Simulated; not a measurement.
# La2O3: Ta on a La site, part 2 of 4

What does Ta on a La site do to the electrons of La2O3 (P-3m1 host)? The defect is relaxed in a supercell and its densities are compared with the perfect crystal's.

DFT PBE, scalar-relativistic, plane waves, PAW.

## Step 3: Relaxing the defect cell

Atoms within 3.2 Å of the site are nudged at random by about 0.03 Å, and the nearest get small starting moments, so that symmetry and spin can break.

The input, input.yaml:

```yaml
crystal:
  lattice:
    - [-5.896167, 3.404153, 6.111954]
    - [5.896167, -3.404153, 6.111954]
    - [5.896167, 10.21246, -6.111953]
  atoms:
    - { symbol: Ta, position: [0.3744069645, 0.5355268463, 0.1622650809], spin: 0.5 }
    - { symbol: La, position: [0.876882, 0.043548, 0.166667] }
    - { symbol: La, position: [0.710216, 0.376882, 0.333333] }
    - { symbol: La, position: [0.210216, 0.876882, 0.333333] }
    - { symbol: La, position: [0.043549, 0.210215, 0.5] }
    - { symbol: La, position: [0.543549, 0.710215, 0.5] }
    - { symbol: La, position: [0.376882, 0.043548, 0.666667] }
    - { symbol: La, position: [0.876882, 0.543548, 0.666667] }
    - { symbol: La, position: [0.710216, 0.876882, 0.833333] }
    - { symbol: La, position: [0.210216, 0.376882, 0.833333] }
    - { symbol: La, position: [0.043549, 0.710215, 0.0] }
    - { symbol: La, position: [0.543549, 0.210215, 0.0] }
    - { symbol: La, position: [0.289784, 0.123118, 0.166667] }
    - { symbol: La, position: [0.789784, 0.623118, 0.166667] }
    - { symbol: La, position: [0.623118, 0.956452, 0.333333] }
    - { symbol: La, position: [0.123118, 0.456452, 0.333333] }
    - { symbol: La, position: [0.956451, 0.789785, 0.5] }
    - { symbol: La, position: [0.456451, 0.289785, 0.5] }
    - { symbol: La, position: [0.289784, 0.623118, 0.666667] }
    - { symbol: La, position: [0.789784, 0.123118, 0.666667] }
    - { symbol: La, position: [0.623118, 0.456452, 0.833333] }
    - { symbol: La, position: [0.123118, 0.956452, 0.833333] }
    - { symbol: La, position: [0.956451, 0.289785, 0.0] }
    - { symbol: La, position: [0.456451, 0.789785, 0.0] }
    - { symbol: O, position: [0.1751992133, 0.3451119728, 0.1653129881], spin: 0.5 }
    - { symbol: O, position: [0.677054, 0.843721, 0.166667] }
    - { symbol: O, position: [0.510388, 0.177055, 0.333333] }
    - { symbol: O, position: [0.010388, 0.677055, 0.333333] }
    - { symbol: O, position: [0.843721, 0.010388, 0.5] }
    - { symbol: O, position: [0.343721, 0.510388, 0.5] }
    - { symbol: O, position: [0.177054, 0.843721, 0.666667] }
    - { symbol: O, position: [0.677054, 0.343721, 0.666667] }
    - { symbol: O, position: [0.510388, 0.677055, 0.833333] }
    - { symbol: O, position: [0.010388, 0.177055, 0.833333] }
    - { symbol: O, position: [0.843721, 0.510388, 0.0] }
    - { symbol: O, position: [0.343721, 0.010388, 0.0] }
    - { symbol: O, position: [0.4919130827, 0.3246949225, 0.1662764221], spin: 0.5 }
    - { symbol: O, position: [0.989612, 0.822945, 0.166667] }
    - { symbol: O, position: [0.822946, 0.156279, 0.333333] }
    - { symbol: O, position: [0.3210413556, 0.6522998331, 0.33578899], spin: 0.5 }
    - { symbol: O, position: [0.156279, 0.989612, 0.5] }
    - { symbol: O, position: [0.656279, 0.489612, 0.5] }
    - { symbol: O, position: [0.489612, 0.822945, 0.666667] }
    - { symbol: O, position: [0.989612, 0.322945, 0.666667] }
    - { symbol: O, position: [0.822946, 0.656279, 0.833333] }
    - { symbol: O, position: [0.322946, 0.156279, 0.833333] }
    - { symbol: O, position: [0.1575178631, 0.4829317011, -0.0031573329], spin: 0.5 }
    - { symbol: O, position: [0.656279, 0.989612, 0.0] }
    - { symbol: O, position: [0.0, 0.0, 0.0] }
    - { symbol: O, position: [0.5013663959, 0.4994911159, -0.0008587261] }
    - { symbol: O, position: [0.3312770864, 0.8396377708, 0.16701369] }
    - { symbol: O, position: [0.833333, 0.333333, 0.166667] }
    - { symbol: O, position: [0.6679817131, 0.6677899417, 0.3304458526] }
    - { symbol: O, position: [0.166667, 0.166667, 0.333333] }
    - { symbol: O, position: [0.0, 0.5, 0.5] }
    - { symbol: O, position: [0.5, 0.0, 0.5] }
    - { symbol: O, position: [0.333333, 0.333333, 0.666667] }
    - { symbol: O, position: [0.833333, 0.833333, 0.666667] }
    - { symbol: O, position: [0.666667, 0.166667, 0.833333] }
    - { symbol: O, position: [0.166667, 0.666667, 0.833333] }
magnetization:
  spin_polarized: true
basis:
  ecutwfc: 420
  fft_grid_basis: typed
kpoints:
  mp_grid: { grid: [2, 2, 2] }
hamiltonian:
  xc: pbe
  pseudopotentials: { kind: paw }
scf:
  occupations: { method: gaussian, width: 0.05 }
output:
  forces: true
  stress: false
  eigenvalues: false
  bader: false
  write_density: false
  volumetric_format: npy
  populations: true
relax:
  adjacent_minimum: "off"
  max_steps: 30
  f_tol: 0.05
```

On the command line:

```bash
$ dft run input.yaml --threads 8 --pin off --max-ram 16384MiB --backend cpu --events-out ev --progress --plain --runs-dir out
```

Output:

```text
settings of this run that can trade accuracy for cost: output.eigenvalues: false. Do not mix this run's numbers with those of runs without the same settings; the input reference describes each key
Warning: RAYON_NUM_THREADS=8 ignored (pool sized by the plan → 8); use --threads N
La: projections on atomic orbitals take those of the free atom [Kr 4d10] 4f0 5s2 5p6 5d1 6s2, of charge +0.00 (hamiltonian.pseudopotentials.projection_atoms); the dataset's partial waves leave at most 1.9e-5 of an orbital's norm unspanned inside its sphere
Engine: dft, x86_64-unknown-linux-gnu
Pseudopotentials: kind: paw
Pseudopotential: Ta, paw, valence charge 13, recommended cutoff 420 eV (normal), Ta.paw
Pseudopotential: La, paw, valence charge 11, recommended cutoff 420 eV (normal), La.paw
Pseudopotential: O, paw, valence charge 6, recommended cutoff 420 eV (normal), O.paw
Functional definition: PBE
  parameter kappa = 0.804
  parameter beta = 0.06672455060314922
  exchange = pbe_x(kappa = kappa, mu = beta*pi^2/3)
  correlation = pbe_c(beta = beta)
Crystal: 60 atoms, lattice volume = 981.407 Å³
Basis set: ecut = 420 eV, 19233 PW (Γ), exchange–correlation on 128×128×180 points (8 copies of the dense FFT grid, shifted against one another)
Bands: 303, of which v1, the nominal top of the filled ones, is band 241 counted from 1 (240 counted from 0)
Symmetry: 1 space group operations
Space group: P1 (ITA 1), of the structure as read, at distance tolerance 9.9e-5 Å
Magnetic group: BNS 1.1 (UNI 1), of the structure as read, at distance tolerance 9.9e-5 Å
k-points: 8
Non-local potential: Ta, projectors of the file, l = 0: 3, l = 1: 2, l = 2: 2, l = 3: 1
Non-local potential: La, projectors of the file, l = 0: 3, l = 1: 2, l = 2: 2, l = 3: 3
Non-local potential: O, projectors of the file, l = 0: 2, l = 1: 2, l = 2: 1
PAW form: soft (Blöchl's): semilocal exchange-correlation on the pseudo side does not see the compensation charge
PAW one-centre angular grid: Ta, 590 points (default); XC on 64 Gauss nodes
PAW one-centre angular grid: La, 590 points (default); XC on 64 Gauss nodes
PAW one-centre angular grid: O, 110 points (default); XC on 64 Gauss nodes
Initial density: superposition of atomic densities (chi_scale 0.1, normalization cell, long waves kept (reshape's long-wave potential 0.09 eV rms))
Starting moments: Σ|m| = 2.5 μB on 5 of 60 sites
Initial wavefunctions: pseudopotential atomic-orbital guess
Functional: x = pbe(κ = 0.804, μ = 0.2195149727645171), c = pbe(β = 0.06672455060314922)
SCF iter   1: F=—  HF=-174221.395538 eV  |F-HF|=—  |Δ(HF+E_count)|=         —  Δρ=3.64e-2 (↑3.64e-2 ↓3.15e-2)  dr2=7.69e1  dr2_m=5.45e-1  M=0.090 μB ∫|m|=0.702 μB  β_m=0.30  ethr=3.10e-3  ⟨swp⟩=5.0  Hψ=17304  notcnv=0
Mixer restart at iter 1: flushing history
preconditioner: auto → Kerker (q_TF=auto, 2.423 Å⁻¹)  [metal: Δε(μ)=0.001 eV  Ē_g=11.439 eV  σ=0.050 eV  W_gap=0.01  n_scr=236 (ndim 8)  ℏωp=24.5 eV  f_vac=0.000  D(μ)=27.64/eV (n_scr^D=192)]
spin=Collinear: Kerker preconditioning applied to the charge; magnetization (m = ρ↑ − ρ↓) channel mixes plain (no charge-response kernel on spin).
SCF iter   2: F=—  HF=-174216.828675 eV  |F-HF|=—  |Δ(HF+E_count)|=    4.57e0  Δρ=1.86e-2 (↑1.86e-2 ↓1.65e-2)  dr2=2.58e1  dr2_m=2.75e-1  M=1.024 μB ∫|m|=1.186 μB  β_m=0.43  ethr=3.10e-3  ⟨swp⟩=6.8  Hψ=9090  notcnv=0  defer=583
SCF iter   3: F=—  HF=-174217.899308 eV  |F-HF|=—  |Δ(HF+E_count)|=    1.07e0  Δρ=1.02e-2 (↑1.02e-2 ↓9.86e-3)  dr2=5.83e0  dr2_m=1.31e-1  M=1.234 μB ∫|m|=1.327 μB  β_m=0.59  ethr=3.10e-3  ⟨swp⟩=9.4  Hψ=16066  notcnv=0  defer=790
SCF iter   4: F=—  HF=-174219.673364 eV  |F-HF|=—  |Δ(HF+E_count)|=    1.77e0  Δρ=6.46e-3 (↑6.46e-3 ↓4.39e-3)  dr2=1.22e0  dr2_m=1.18e-1  M=2.000 μB ∫|m|=2.036 μB  β_m=0.70  ethr=1.21e-3  ⟨swp⟩=8.0  Hψ=10039  notcnv=0  defer=842
SCF iter   5: F=—  HF=-174220.097598 eV  |F-HF|=—  |Δ(HF+E_count)|=   4.24e-1  Δρ=2.38e-3 (↑2.38e-3 ↓2.31e-3)  dr2=2.76e-1  dr2_m=4.92e-3  M=2.000 μB ∫|m|=2.134 μB  β_m=0.71  ethr=2.54e-4  ⟨swp⟩=6.5  Hψ=9697  notcnv=0  defer=861
preconditioner: auto → Resta (q_TF=auto, 2.423 Å⁻¹)  ε∞=4.9  [insulator: Δε(μ)=0.833 eV  Ē_g=12.436 eV  σ=0.050 eV  W_gap=1.00  n_scr=236 (ndim 8)  ℏωp=24.5 eV  f_vac=0.000  D(μ)=0.00/eV (n_scr^D=0)  ε∞_Penn≈4.9]
spin=Collinear: Resta preconditioning applied to the charge; magnetization (m = ρ↑ − ρ↓) channel mixes plain (no charge-response kernel on spin).
SCF iter   6: F=—  HF=-174220.135356 eV  |F-HF|=—  |Δ(HF+E_count)|=         —  Δρ=1.28e-3 (↑1.28e-3 ↓1.07e-3)  dr2=5.56e-2  dr2_m=3.65e-3  M=2.000 μB ∫|m|=2.173 μB  β_m=0.71  ethr=5.73e-5  ⟨swp⟩=4.4  Hψ=8806  notcnv=0  defer=883
SCF iter   7: F=—  HF=-174220.181151 eV  |F-HF|=—  |Δ(HF+E_count)|=   4.58e-2  Δρ=5.99e-4 (↑5.99e-4 ↓4.91e-4)  dr2=1.60e-2  dr2_m=4.53e-4  M=2.000 μB ∫|m|=2.183 μB  β_m=0.85  ethr=1.15e-5  ⟨swp⟩=2.4  Hψ=7762  notcnv=0  defer=883
SCF iter   8: F=—  HF=-174220.196903 eV  |F-HF|=—  |Δ(HF+E_count)|=   1.58e-2  Δρ=6.87e-4 (↑6.83e-4 ↓6.87e-4)  dr2=1.70e-2  dr2_m=1.01e-4  M=2.000 μB ∫|m|=2.190 μB  β_m=0.68  ethr=3.32e-6  ⟨swp⟩=3.2  Hψ=8556  notcnv=0  defer=883
SCF iter   9: F=—  HF=-174220.196111 eV  |F-HF|=—  |Δ(HF+E_count)|=   7.92e-4  Δρ=1.34e-4 (↑1.27e-4 ↓1.34e-4)  dr2=5.97e-4  dr2_m=1.56e-5  M=2.000 μB ∫|m|=2.192 μB  β_m=0.69  ethr=3.32e-6  ⟨swp⟩=2.0  Hψ=7877  notcnv=0  defer=883
SCF iter  10: F=—  HF=-174220.196545 eV  |F-HF|=—  |Δ(HF+E_count)|=   4.34e-4  Δρ=6.16e-5 (↑6.16e-5 ↓5.33e-5)  dr2=9.33e-5  dr2_m=6.60e-6  M=2.000 μB ∫|m|=2.191 μB  β_m=0.73  ethr=1.24e-7  ⟨swp⟩=2.4  Hψ=8713  notcnv=0  defer=883
SCF iter  11: F=—  HF=-174220.196643 eV  |F-HF|=—  |Δ(HF+E_count)|=   9.78e-5  Δρ=3.70e-5 (↑3.70e-5 ↓3.06e-5)  dr2=3.73e-5  dr2_m=1.26e-6  M=2.000 μB ∫|m|=2.190 μB  β_m=0.65  ethr=1.94e-8  ⟨swp⟩=2.3  Hψ=8473  notcnv=0  defer=883
SCF iter  12: F=-174220.196653 eV  HF=-174220.196653 eV  |F-HF|=1.17e-8  |Δ(HF+E_count)|=   9.91e-6  Δρ=1.07e-5 (↑1.07e-5 ↓8.70e-6)  dr2=3.57e-6  dr2_m=2.41e-7  M=2.000 μB ∫|m|=2.190 μB  ethr=7.73e-9  ⟨swp⟩=2.0  Hψ=16776  notcnv=0
SCF 1 converged in 12 iterations: F = -174220.196653 eV  dr2 = 3.57e-6
relax step   1: F+E_penalty+E_count = -174220.19665266 eV  Δ(F+E_penalty+E_count) = +0.000e0 eV  max|allowed force component| = 1.714e0 eV/Å  Δτ_max = 0.0000 Å  (12 SCF iters, dr2 threshold 6.25e-5 eV, accepted)
[... 14 lines left out ...]
relax step   2: F+E_penalty+E_count = -174221.15351697 eV  Δ(F+E_penalty+E_count) = -9.569e-1 eV  max|allowed force component| = 5.951e-1 eV/Å  Δτ_max = 0.1949 Å  (7 SCF iters, dr2 threshold 1.00e-4 eV, accepted)
[... 30 lines left out ...]
relax step   4: F+E_penalty+E_count = -174221.67500853 eV  Δ(F+E_penalty+E_count) = -2.291e-1 eV  max|allowed force component| = 6.912e-1 eV/Å  Δτ_max = 0.1962 Å  (10 SCF iters, dr2 threshold 4.56e-5 eV, accepted)
[... 27 lines left out ...]
relax step   6: F+E_penalty+E_count = -174221.96188923 eV  Δ(F+E_penalty+E_count) = -1.998e-1 eV  max|allowed force component| = 5.108e-1 eV/Å  Δτ_max = 0.0860 Å  (8 SCF iters, dr2 threshold 1.00e-4 eV, accepted)
[... 2 lines left out ...]
spin=Collinear: Resta preconditioning applied to the charge; magnetization (m = ρ↑ − ρ↓) channel mixes plain (no charge-response kernel on spin).
[... 10 lines left out ...]
[... 92 lines of further cycles ...]
[... 10 lines left out ...]
Step failed. What follows is not a result of the run: it is the report of the last solve that finished, which converged after 8 SCF iterations.
Magnetization: 1.9587 μB (241.9793 up, 240.0207 down)
Absolute magnetization: 2.0349 μB (∫|ρ↑−ρ↓|, with the PAW one-centre terms)
Spin contamination: 0.0074 ħ² per cell (⟨S²⟩ above its minimum at these occupations)
Per-site moments (μB) at R_I (Å): [(0.3038850730685937, 0.8275555805182232), (0.005817136443189949, 0.9738415961006858), (0.00949384681821218, 0.9683720747862725), (0.004883544167402172, 0.9624953083997925), (0.0010515947377120714, 0.9600618761591075), (0.005186768318766367, 0.964781937006709), (0.0034327355406747013, 0.9737961046380519), (0.0035855139722743034, 0.975802729179028), (0.00219359558800406, 0.9626239031916844), (0.030488453547566383, 0.9698541088514933), (0.014043369961066688, 0.9651376924024548), (0.03046408669027712, 0.9711453673718701), (0.010630421748707621, 0.9287027062241598), (0.006368083561230151, 0.9788643248256634), (0.022526859746086748, 0.9624668257167884), (0.011754060895757859, 0.959695065174676), (0.002171592752560322, 0.9709099339205345), (0.0013682913631053615, 0.9611211315716112), (0.0021787262509930477, 0.9804580493545825), (0.004660926234709343, 0.9752397637937151), (0.010068961437136717, 0.9581653766472819), (0.01287644414967057, 0.9636227868626218), (0.020469642911334344, 0.9715982373716658), (0.034127189103806736, 0.969826140945178), (0.038575391753390566, 0.8690485317626608), (0.012034747593264554, 0.9624668257167884), (0.0013599496044565179, 0.9611211315716112), (0.0006873729833842695, 0.959695065174676), (0.0007236281728401184, 0.974919909215027), (0.000942569179430196, 0.9668325183120718), (0.0005455279167023187, 0.9709099339205345), (0.001317662542684193, 0.9581653766472819), (0.0021889381345421956, 0.9750201110268735), (0.01269980843744455, 0.9715982373716658), (0.00342685617335393, 0.9721242993764089), (0.010052474697753616, 0.9636227868626218), (0.023231409666088967, 0.8308258622688711), (0.0006376333365677047, 0.9624953083997925), (0.0014227717991811824, 0.9600618761591075), (0.01135942680306679, 0.8479328267057623), (0.0003783937655867164, 0.9739037673922987), (0.0005880357575429406, 0.964781937006709), (0.000332423087417208, 0.9725489274151535), (0.0009651616270938114, 0.9729730426085403), (0.001986871973685838, 0.9716512571348742), (0.00877794145478925, 0.9698541088514933), (0.009670376900327463, 0.8275555805182232), (0.001751014320068629, 0.9626239031916844), (-0.0009941658544359527, 1.0888483634705657), (-0.002436821617026092, 0.9022001071786733), (0.015305791232938725, 0.9287027062241598), (-7.069422529092045e-5, 1.0786842600239066), (0.0052243654055869025, 1.0426245020674179), (0.00011057612294401924, 1.0722884329706042), (0.0014220528525303719, 1.112372720089376), (0.0012667036411500797, 1.0877269525867959), (-0.0007267730597038468, 1.0892597007026028), (-0.00019686088300283628, 1.094481945569422), (-0.0008519110279848888, 1.1165897612489029), (-0.0005992160315242988, 1.0917729723340297)]
Free energy (F): -174221.961889 eV
Harris-Foulkes:  -174221.961895 eV  (|F-HF|=5.95e-6)
Internal energy: -174221.959385 eV  (E = F + TS)
E sigma→0 (E₀):  -174221.960637 eV
Entropy (-TS):   -0.002504 eV (-0.042 meV/atom)
Fermi energy:    13.252602 eV
--- Per-component energies (eV) ---
  E_band       = -305.943829
  E_kinetic    = 11114.204173
  E_local      = -19345.040080  (includes V_loc(G=0)·N_el)
  E_nonlocal   = 3959.621448
  E_hartree    = 6936.822107
  E_xc         = -6115.085433
  E_vxc        = -7033.069388  (∫ρ·V_xc dr)
  E_paw        = -138676.172371  (= ΣΔE_a)
  E_vpaw       = -2875.338690  (= ΣTr[D̂ρ^β])
  E_aug_tail   = 0.086978  (compensation charges beyond the density's cutoff)
  E_ewald      = -32096.396207
  E_smearing   = -0.002504  (= −TS)
  E_closure    = -0.000000  (closes the sum)
  Σ components = -174221.961889   (vs F -174221.961889, Δ=0.00e0)
--- Forces (eV/Å), atoms counted from 1 ---
  atom   1  Ta    -0.39144591    -0.51077146    -0.07130114
  atom   2  La    -0.00260935     0.03302395    -0.05413050
  atom   3  La     0.02025536     0.02130747     0.07479554
  atom   4  La    -0.08381636     0.04568072     0.03551584
  atom   5  La    -0.00971475     0.03575542     0.03949051
  atom   6  La    -0.02170363    -0.10369158    -0.00194427
  atom   7  La    -0.05824138    -0.01894920    -0.00937754
  atom   8  La    -0.00760421    -0.04283755     0.06303812
  atom   9  La     0.00461338    -0.07562632     0.11748197
  atom  10  La     0.00473062    -0.04599098    -0.02968531
  atom  11  La     0.06629993    -0.01769099     0.04311615
  atom  12  La    -0.05593916     0.02814235     0.07461335
  atom  13  La     0.46987203    -0.19373873     0.40525246
  atom  14  La     0.00528431     0.15591674     0.16676952
  atom  15  La    -0.01326494     0.09892763     0.00964361
  atom  16  La     0.08706995     0.01720270     0.02043589
  atom  17  La    -0.01551086    -0.16984500    -0.10372025
  atom  18  La     0.04783796     0.03220224     0.01354754
  atom  19  La    -0.00544181    -0.06509118     0.00749330
  atom  20  La    -0.00033481     0.01215820    -0.03696386
  atom  21  La    -0.04413894    -0.02655014    -0.03272840
  atom  22  La    -0.03709788    -0.09674214    -0.00721462
  atom  23  La     0.04356674    -0.02243113    -0.01257099
  atom  24  La     0.03644494    -0.05482610     0.10483480
  atom  25  O     -0.09531362     0.09465894    -0.03469430
  atom  26  O     -0.01323858    -0.04185199    -0.07944525
  atom  27  O     -0.01357246    -0.00992450    -0.03942025
  atom  28  O     -0.03353514    -0.02995187     0.05015025
  atom  29  O      0.07396472    -0.03205086     0.03953219
  atom  30  O     -0.00521249    -0.00036778    -0.04746111
  atom  31  O     -0.00844043     0.08618796     0.02054965
  atom  32  O     -0.00108742     0.07027686    -0.00018320
  atom  33  O      0.06752900     0.05197606    -0.08151376
  atom  34  O     -0.02107335    -0.07499084    -0.02229062
  atom  35  O      0.03676575    -0.04740897    -0.04225692
  atom  36  O     -0.07222489     0.02583612    -0.01483181
  atom  37  O      0.32243941     0.00642868    -0.16415201
  atom  38  O      0.01789160    -0.03489709    -0.13813644
  atom  39  O     -0.02977107     0.01273848    -0.01685608
  atom  40  O      0.00303439     0.10985892     0.05714552
  atom  41  O      0.03887200     0.03756927    -0.01224162
  atom  42  O     -0.04538468     0.02111654    -0.04496672
  atom  43  O      0.06899891     0.04269477    -0.04635229
  atom  44  O      0.03103232     0.04110547     0.00950154
  atom  45  O     -0.04395940     0.01428827    -0.07830751
  atom  46  O     -0.03603400     0.01489724     0.03806157
  atom  47  O      0.05220764     0.09033223     0.02411769
  atom  48  O     -0.00017547    -0.02066141    -0.04210947
  atom  49  O     -0.05133279    -0.01920087    -0.01703110
  atom  50  O      0.10472875     0.02218448    -0.11193130
  atom  51  O     -0.44233798     0.19995667    -0.29891096
  atom  52  O      0.01779554    -0.02748750    -0.03559650
  atom  53  O     -0.06462472     0.31230510     0.27404923
  atom  54  O      0.00979380     0.02744674     0.01665059
  atom  55  O     -0.01162027     0.01804161    -0.02424997
  atom  56  O      0.06530878     0.03642701     0.02348531
  atom  57  O      0.00097114    -0.01584275     0.02354962
  atom  58  O      0.01567295     0.02720884     0.02999331
  atom  59  O      0.00433245     0.00811841    -0.00940203
  atom  60  O      0.01841785    -0.05208339    -0.02100884
  max |Σ_I F_I| component: 4.70e-4 eV/Å
End of that report.
Error: did not converge after 100 iterations: delta_e = 1.21e-4 (threshold 1.00e-4), under the density mixer `msr1`, which `scf.mixing.algorithm: auto` chose by the deck's other keys (type `scf.mixing.algorithm: msr1` to keep it); raise `scf.max_iter`, which need not help a stalled SCF, or adjust the mixing (`scf.mixing`) or, under a smearing, its width (`scf.occupations.width`, in either direction: another width is another result); the iterations of this SCF solved its open shells (`scf.mixing.spin_hold`): under `scf.lower_state_search: off` none does, but the run then seeks no lower state either and can end higher; this run sums exchange and correlation on more points than the dense box has (`basis.xc_grid`), where a deck that converges on the dense box may not converge: try another level (where the key is left out runs that use forces, runs that use the stress, dielectric runs by a finite field, finite-displacement phonons, runs of phonons.displacement_patterns under a GGA or a meta-GGA, phonons by method: dfpt, dielectric runs by the response, runs on support functions, runs on PAW files under a meta-GGA or a hybrid on one, runs at kind: all_electron or under a hybrid on a GGA, runs under a text's formulas of a gradient, and runs on PAW files that evaluate rPW86 or Becke's exchange or LYP's correlation can take a finer level, which can go by the root key accuracy; a number is taken as typed), or, where it is served, `1`, the dense box, on which forces and the stress change with where the atoms sit on the grid; a lower level also moves a field's Born charges, by the response (dielectric, § Limitations, in the input reference) or by a finite field; under a meta-GGA, try another mixer (`scf.mixing.algorithm: anderson` or `broyden`); mind that the stability of the state on which such a run converges can go unchecked at the default of `scf.lower_state_search`; see `basis.xc_grid`, Limitations — the other mixer that `auto` picks from is left to try (`scf.mixing.algorithm: broyden`); it can need more iterations, either can converge an SCF that the other leaves open, and the two can end on different states; the input reference at `scf.mixing.algorithm` says more, and from which start to try it
```

Run time: 14 min. Hardware: 8 threads of Intel Xeon Platinum 8488C (Sapphire Rapids), shared host; peak memory 12 GiB.

| step | energy from step 1 (eV) | largest force component (eV/Å) |
| --- | --- | --- |
| 1 | 0.000 | 1.714 |
| 2 | -0.957 | 0.595 |
| 3 | -1.249 | 0.615 |
| 4 | -1.478 | 0.691 |
| 5 | -1.565 | 0.895 |
| 6 | -1.765 | 0.511 |

The walk ended before the forces met the tolerance; the lowest geometry on it is used below, as a partly relaxed defect.

[end of part 2 of 4]
